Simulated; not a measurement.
# BH₅OSi₂: a spread of methods and bases

Aim: run BH₅OSi₂ under a spread of inputs, and see what each costs and gives.

Program: an electronic-structure code, Gaussian basis. Level of theory: the settings change from run to run. These are calculated values, not measurements.

## Step 1: The geometry

An earlier PBE0-D4 in a triple-zeta def2 set relaxation fixed the geometry.

SMILES `[SiH3][SiH]1BO1`, 9 atoms, charge 0, spin multiplicity 1.

Atoms are counted from 1 here; the program's logs count them from 0.

Bond lengths: Si1–Si2 2.331 Å, Si1–H5 1.488 Å, Si1–H6 1.486 Å, Si1–H7 1.488 Å, Si2–B3 1.908 Å, Si2–O4 1.769 Å, Si2–H8 1.487 Å, B3–O4 1.335 Å, B3–H9 1.190 Å. Angles: Si2–Si1–H5 108.5°, Si2–Si1–H6 109.2°, Si2–Si1–H7 111.6°, H5–Si1–H6 109.3°, H5–Si1–H7 108.7°, H6–Si1–H7 109.5°, Si1–Si2–B3 125.2°, Si1–Si2–O4 112.1°, Si1–Si2–H8 113.3°, B3–Si2–O4 42.4°, B3–Si2–H8 120.9°, O4–Si2–H8 109.8°, Si2–B3–O4 63.2°, Si2–B3–H9 165.0°, O4–B3–H9 131.8°, Si2–O4–B3 74.4°.

## Step 2: RPA/6-31++G**

Set apart from the defaults: multiplicity 3.

Input file in.yaml:

```yaml
crystal:
  periodic: [false, false, false]
  atoms:
    - {symbol: Si, position_ang: [-0.645474, 0.995388, -1.135418]}
    - {symbol: Si, position_ang: [0.112226, -0.860228, 0.055217]}
    - {symbol: B, position_ang: [0.582848, -0.864767, 1.904157]}
    - {symbol: O, position_ang: [1.529975, -0.483295, 1.043835]}
    - {symbol: H, position_ang: [-1.967347, 0.665198, -1.733359]}
    - {symbol: H, position_ang: [-0.799820, 2.143749, -0.205468]}
    - {symbol: H, position_ang: [0.293956, 1.365378, -2.227782]}
    - {symbol: H, position_ang: [0.398086, -2.037296, -0.807428]}
    - {symbol: H, position_ang: [0.583952, -0.970427, 3.089046]}
basis:
  gaussian: {orbitals: "6-31++G**"}
magnetization: {spin_polarized: true, initial_magnetization: 2}
hamiltonian: {xc: {name: HF}}
correlation: {method: rpa}
```

Launch:

```sh
> dft run in.yaml --threads 2 --pin off --events-out ev --progress --plain --max-ram 4352MiB
```

Log:

```text
Functional definition: HF
  name "HF"
  cite "Fock, Z. Phys. 61, 126 (1930) doi:10.1007/BF01340294"
  parent pbe
  exchange = exact_x
  correlation = 0
993 factors; integrals over basis functions are off by at most 1.2e-3 eV
mean field evaluation 1: about -18503.6398 eV, gradient 2.8e1 eV
mean field evaluation 2: about -18503.7190 eV, gradient 2.8e1 eV
mean field evaluation 4: about -18508.2140 eV, gradient 3.5e0 eV
mean field evaluation 8: about -18508.4145 eV, gradient 3.2e-1 eV
mean field evaluation 16: about -18508.4258 eV, gradient 6.5e-4 eV
mean field evaluation 32: about -18508.4451 eV, gradient 2.1e-6 eV
mean field evaluation 64: about -18508.4244 eV, gradient 8.6e-2 eV
mean field -18508.44514176 eV, -680.1728134851 hartree, gradient 2.3e-6 eV, S^2 2.018597; 8 other end points of the search recorded, 0 dependent functions left out
12 core orbitals not correlated: weight in the atoms' cores, before any rotation towards them, 1.000 or more for the frozen orbitals, at most 0.000 for the correlated occupied ones
reference -18508.44514176 eV, -680.1728134851 hartree; 12, 10 occupied and 90, 92 virtual orbitals, 993 factors
Total energy: -18522.91854336 eV, -680.7047011834 hartree
```

Wall time 5.5 s (2 threads of Arm Neoverse V2, shared host).

⟨S²⟩ 2.019.

## Step 3: r2SCAN0/def2-SVP

Set apart from the defaults: atoms shaken by 0.08 Å, D3(BJ) dispersion.

Input file in.yaml:

```yaml
crystal:
  periodic: [false, false, false]
  atoms:
    - {symbol: Si, position_ang: [-0.622465, 1.032721, -1.161952]}
    - {symbol: Si, position_ang: [0.148832, -0.915065, -0.037551]}
    - {symbol: B, position_ang: [0.650073, -0.818785, 1.964882]}
    - {symbol: O, position_ang: [1.471913, -0.468628, 1.087928]}
    - {symbol: H, position_ang: [-1.800207, 0.766808, -1.589990]}
    - {symbol: H, position_ang: [-0.771227, 2.134168, -0.085576]}
    - {symbol: H, position_ang: [0.401165, 1.562233, -2.205052]}
    - {symbol: H, position_ang: [0.256547, -1.968970, -1.005646]}
    - {symbol: H, position_ang: [0.714284, -0.978828, 2.994160]}
basis:
  gaussian: {orbitals: def2-SVP}
hamiltonian: {xc: {name: r2SCAN0}, dispersion: d3bj}
output: {forces: true}
```

The command is unchanged.

Log:

```text
Warning: the engine holds no damping parameters fitted to this dispersion correction and functional, so the run takes those fitted to r2scan0 beside the three-body term, which d3bj leaves out (hamiltonian.dispersion, under Limitations)
Functional definition: r2SCAN0
  name "r2SCAN0"
  cite "Bursch, Neugebauer, Ehlert & Grimme, J. Chem. Phys. 156, 134105 (2022) doi:10.1063/5.0086040"
  cite "Furness, Kaplan, Ning, Perdew & Sun, J. Phys. Chem. Lett. 11, 8208 (2020) doi:10.1021/acs.jpclett.0c02405"
  cite "Furness, Kaplan, Ning, Perdew & Sun, J. Phys. Chem. Lett. 11, 9248 (2020) doi:10.1021/acs.jpclett.0c03077"
  parent r2scan
  parameter a = 0.25
  parameter k0 = 0.174
  parameter k1 = 0.065
  parameter a1 = 4.9479
  exchange = (1 - a)*r2scan_x(k0 = k0, k1 = k1, a1 = a1) + a*exact_x
  correlation = r2scan_c
861 factors; integrals over basis functions are off by at most 1.3e-3 eV
mean field evaluation 1: about -18543.9759 eV, gradient 4.3e1 eV
mean field evaluation 2: about -18533.7065 eV, gradient 8.2e1 eV
mean field evaluation 4: about -18547.7304 eV, gradient 2.4e0 eV
mean field evaluation 8: about -18547.8319 eV, gradient 1.7e-1 eV
mean field evaluation 16: about -18547.8321 eV, gradient 1.2e-4 eV
mean field -18547.83205986 eV, -681.6202560276 hartree, gradient 2.7e-5 eV, S^2 0.000000; 0 other end points of the search recorded, 0 dependent functions left out
the calculation of the forces begins
reference -18547.83206838 eV, -681.6202563407 hartree; 23, 23 occupied and 66, 66 virtual orbitals, 861 factors
Total energy: -18547.89395157 eV, -681.6225305063 hartree
Atom 0 at    -0.622465     1.032721    -1.161952 Å, force     6.334423     1.891892     2.858641 eV/Å
Atom 1 at     0.148832    -0.915065    -0.037551 Å, force    -1.356779     1.666836     2.101968 eV/Å
Atom 2 at     0.650073    -0.818785     1.964882 Å, force    -3.226018    -0.815786    -4.710093 eV/Å
Atom 3 at     1.471913    -0.468628     1.087928 Å, force     3.558506     1.176810    -2.917466 eV/Å
Atom 4 at    -1.800207     0.766808    -1.589990 Å, force    -5.422931    -1.202546    -2.390216 eV/Å
Atom 5 at    -0.771227     2.134168    -0.085576 Å, force     0.137782    -0.600345    -0.641047 eV/Å
Atom 6 at     0.401165     1.562233    -2.205052 Å, force    -0.853219    -0.402863     0.508975 eV/Å
Atom 7 at     0.256547    -1.968970    -1.005646 Å, force     0.780497    -1.009498    -0.410758 eV/Å
Atom 8 at     0.714284    -0.978828     2.994160 Å, force     0.047739    -0.704500     5.599997 eV/Å
Dipole moment:    -0.069236    -0.101378    -0.060730 e Å
```

Wall time 3 s (2 threads of Arm Neoverse V2, shared host).

Largest force 7.202 eV/Å, dipole 0.66 D.

## Step 4: r2SCAN50/6-31++G**

Set apart from the defaults: a grid of angular degree 47, D4 dispersion.

Input file in.yaml:

```yaml
crystal:
  periodic: [false, false, false]
  atoms:
    - {symbol: Si, position_ang: [-0.645474, 0.995388, -1.135418]}
    - {symbol: Si, position_ang: [0.112226, -0.860228, 0.055217]}
    - {symbol: B, position_ang: [0.582848, -0.864767, 1.904157]}
    - {symbol: O, position_ang: [1.529975, -0.483295, 1.043835]}
    - {symbol: H, position_ang: [-1.967347, 0.665198, -1.733359]}
    - {symbol: H, position_ang: [-0.799820, 2.143749, -0.205468]}
    - {symbol: H, position_ang: [0.293956, 1.365378, -2.227782]}
    - {symbol: H, position_ang: [0.398086, -2.037296, -0.807428]}
    - {symbol: H, position_ang: [0.583952, -0.970427, 3.089046]}
basis:
  gaussian: {orbitals: "6-31++G**", final_grid: {core_spheres: 20, valence_spheres: 16, degree: 47}}
hamiltonian: {xc: {name: r2SCAN50}, dispersion: d4}
output: {forces: true}
```

Launched as before.

Log:

```text
Functional definition: r2SCAN50
  name "r2SCAN50"
  cite "Bursch, Neugebauer, Ehlert & Grimme, J. Chem. Phys. 156, 134105 (2022) doi:10.1063/5.0086040"
  cite "Furness, Kaplan, Ning, Perdew & Sun, J. Phys. Chem. Lett. 11, 8208 (2020) doi:10.1021/acs.jpclett.0c02405"
  cite "Furness, Kaplan, Ning, Perdew & Sun, J. Phys. Chem. Lett. 11, 9248 (2020) doi:10.1021/acs.jpclett.0c03077"
  parent r2scan
  parameter a = 0.5
  parameter k0 = 0.174
  parameter k1 = 0.065
  parameter a1 = 4.9479
  exchange = (1 - a)*r2scan_x(k0 = k0, k1 = k1, a1 = a1) + a*exact_x
  correlation = r2scan_c
993 factors; integrals over basis functions are off by at most 1.2e-3 eV
mean field evaluation 1: about -18550.8656 eV, gradient 4.5e1 eV
mean field evaluation 2: about -18545.9376 eV, gradient 6.9e1 eV
mean field evaluation 4: about -18554.9774 eV, gradient 1.5e0 eV
mean field evaluation 8: about -18555.3442 eV, gradient 1.4e-1 eV
mean field evaluation 16: about -18555.3443 eV, gradient 4.2e-5 eV
mean field -18555.34427003 eV, -681.8963246595 hartree, gradient 4.2e-5 eV, S^2 0.000000; 0 other end points of the search recorded, 0 dependent functions left out
the calculation of the forces begins
reference -18555.34429094 eV, -681.8963254280 hartree; 23, 23 occupied and 91, 91 virtual orbitals, 993 factors
Total energy: -18555.40374588 eV, -681.8985103567 hartree
Atom 0 at    -0.645474     0.995388    -1.135418 Å, force    -0.045424     0.087832    -0.056436 eV/Å
Atom 1 at     0.112226    -0.860228     0.055217 Å, force     0.144713    -0.059534    -0.099588 eV/Å
Atom 2 at     0.582848    -0.864767     1.904157 Å, force     0.314486     0.100752    -0.076515 eV/Å
Atom 3 at     1.529975    -0.483295     1.043835 Å, force    -0.410866    -0.139277     0.220490 eV/Å
Atom 4 at    -1.967347     0.665198    -1.733359 Å, force     0.175485     0.043654     0.081044 eV/Å
Atom 5 at    -0.799820     2.143749    -0.205468 Å, force     0.019757    -0.157161    -0.123008 eV/Å
Atom 6 at     0.293956     1.365378    -2.227782 Å, force    -0.125599    -0.062335     0.157773 eV/Å
Atom 7 at     0.398086    -2.037296    -0.807428 Å, force    -0.062114     0.167974     0.127672 eV/Å
Atom 8 at     0.583952    -0.970427     3.089046 Å, force    -0.010437     0.018095    -0.231430 eV/Å
Dipole moment:    -0.272047    -0.034630    -0.100635 e Å
```

Run time: 5.5 s. Hardware: 2 threads of Arm Neoverse V2, shared host.

Largest force 0.487 eV/Å, dipole 1.40 D.

## Step 5: rPW86-PBE/def2-TZVP

Options: charge +1, multiplicity 2, atoms shaken by 0.15 Å, a point charge of 2.00 e beside it, D4 dispersion.

Input file in.yaml:

```yaml
crystal:
  periodic: [false, false, false]
  atoms:
    - {symbol: Si, position_ang: [-0.610960, 0.956858, -1.041052]}
    - {symbol: Si, position_ang: [0.141385, -0.871260, -0.095141]}
    - {symbol: B, position_ang: [0.423379, -0.664312, 1.862726]}
    - {symbol: O, position_ang: [1.706005, -0.458038, 0.963042]}
    - {symbol: H, position_ang: [-1.942609, 0.564422, -2.232793]}
    - {symbol: H, position_ang: [-1.024418, 2.148309, -0.249219]}
    - {symbol: H, position_ang: [0.340417, 1.572806, -2.182476]}
    - {symbol: H, position_ang: [0.253289, -2.260992, -0.828825]}
    - {symbol: H, position_ang: [1.041423, -0.903539, 3.092390]}
basis:
  gaussian: {orbitals: def2-TZVP, point_charges: [{charge: 2.00, position_ang: [6.426, -0.658, 0.961]}]}
total_charge: 1
magnetization: {spin_polarized: true, initial_magnetization: 1}
hamiltonian: {xc: {name: rPW86-PBE}, dispersion: d4}
output: {forces: true}
```

Same command.

Log:

```text
Functional definition: rPW86-PBE
  name "rPW86-PBE"
  cite "Murray, Lee & Langreth, J. Chem. Theory Comput. 5, 2754 (2009) doi:10.1021/ct900365q"
  cite "Perdew, Burke & Ernzerhof, Phys. Rev. Lett. 77, 3865 (1996) doi:10.1103/PhysRevLett.77.3865"
  parent pbe
  exchange = rpw86_x
  correlation = pbe_c
1044 factors; their error is unknown
mean field evaluation 1: about -18540.2545 eV, gradient 8.0e1 eV
mean field evaluation 2: about -18157.3480 eV, gradient 1.8e2 eV
mean field evaluation 4: about -18545.4601 eV, gradient 4.8e1 eV
mean field evaluation 8: about -18567.3096 eV, gradient 6.6e0 eV
mean field evaluation 16: about -18567.8286 eV, gradient 9.4e-1 eV
mean field evaluation 32: about -18567.7584 eV, gradient 1.1e-1 eV
mean field -18567.82132714 eV, -682.3548480510 hartree, gradient 3.5e-5 eV, S^2 0.756441; 6 other end points of the search recorded, 0 dependent functions left out
the calculation of the forces begins
reference -18567.82145771 eV, -682.3548528494 hartree; 23, 22 occupied and 143, 144 virtual orbitals, 1044 factors
Total energy: -18568.02954976 eV, -682.3625000911 hartree
Atom 0 at    -0.610960     0.956858    -1.041052 Å, force    -2.345189     2.165301    -3.453917 eV/Å
Atom 1 at     0.141385    -0.871260    -0.095141 Å, force     1.911346    -1.932508    -0.200368 eV/Å
Atom 2 at     0.423379    -0.664312     1.862726 Å, force     6.577927    -0.289064     1.195489 eV/Å
Atom 3 at     1.706005    -0.458038     0.963042 Å, force    -5.422115    -0.787060     0.891135 eV/Å
Atom 4 at    -1.942609     0.564422    -2.232793 Å, force     1.622050     0.338506     1.538070 eV/Å
Atom 5 at    -1.024418     2.148309    -0.249219 Å, force     0.132932    -0.327302     0.362900 eV/Å
Atom 6 at     0.340417     1.572806    -2.182476 Å, force    -0.355578    -0.752910     0.617335 eV/Å
Atom 7 at     0.253289    -2.260992    -0.828825 Å, force    -0.158811     1.121839     0.760193 eV/Å
Atom 8 at     1.041423    -0.903539     3.092390 Å, force    -2.330317     0.473928    -1.770470 eV/Å
Dipole moment:    -0.911472     0.012838    -0.212662 e Å
```

Run time: 39 s. Hardware: 2 threads of Arm Neoverse V2, shared host; peak memory 0.52 GiB.

Largest force 6.692 eV/Å, ⟨S²⟩ 0.756.

(Part 1 of 2 ends here.)
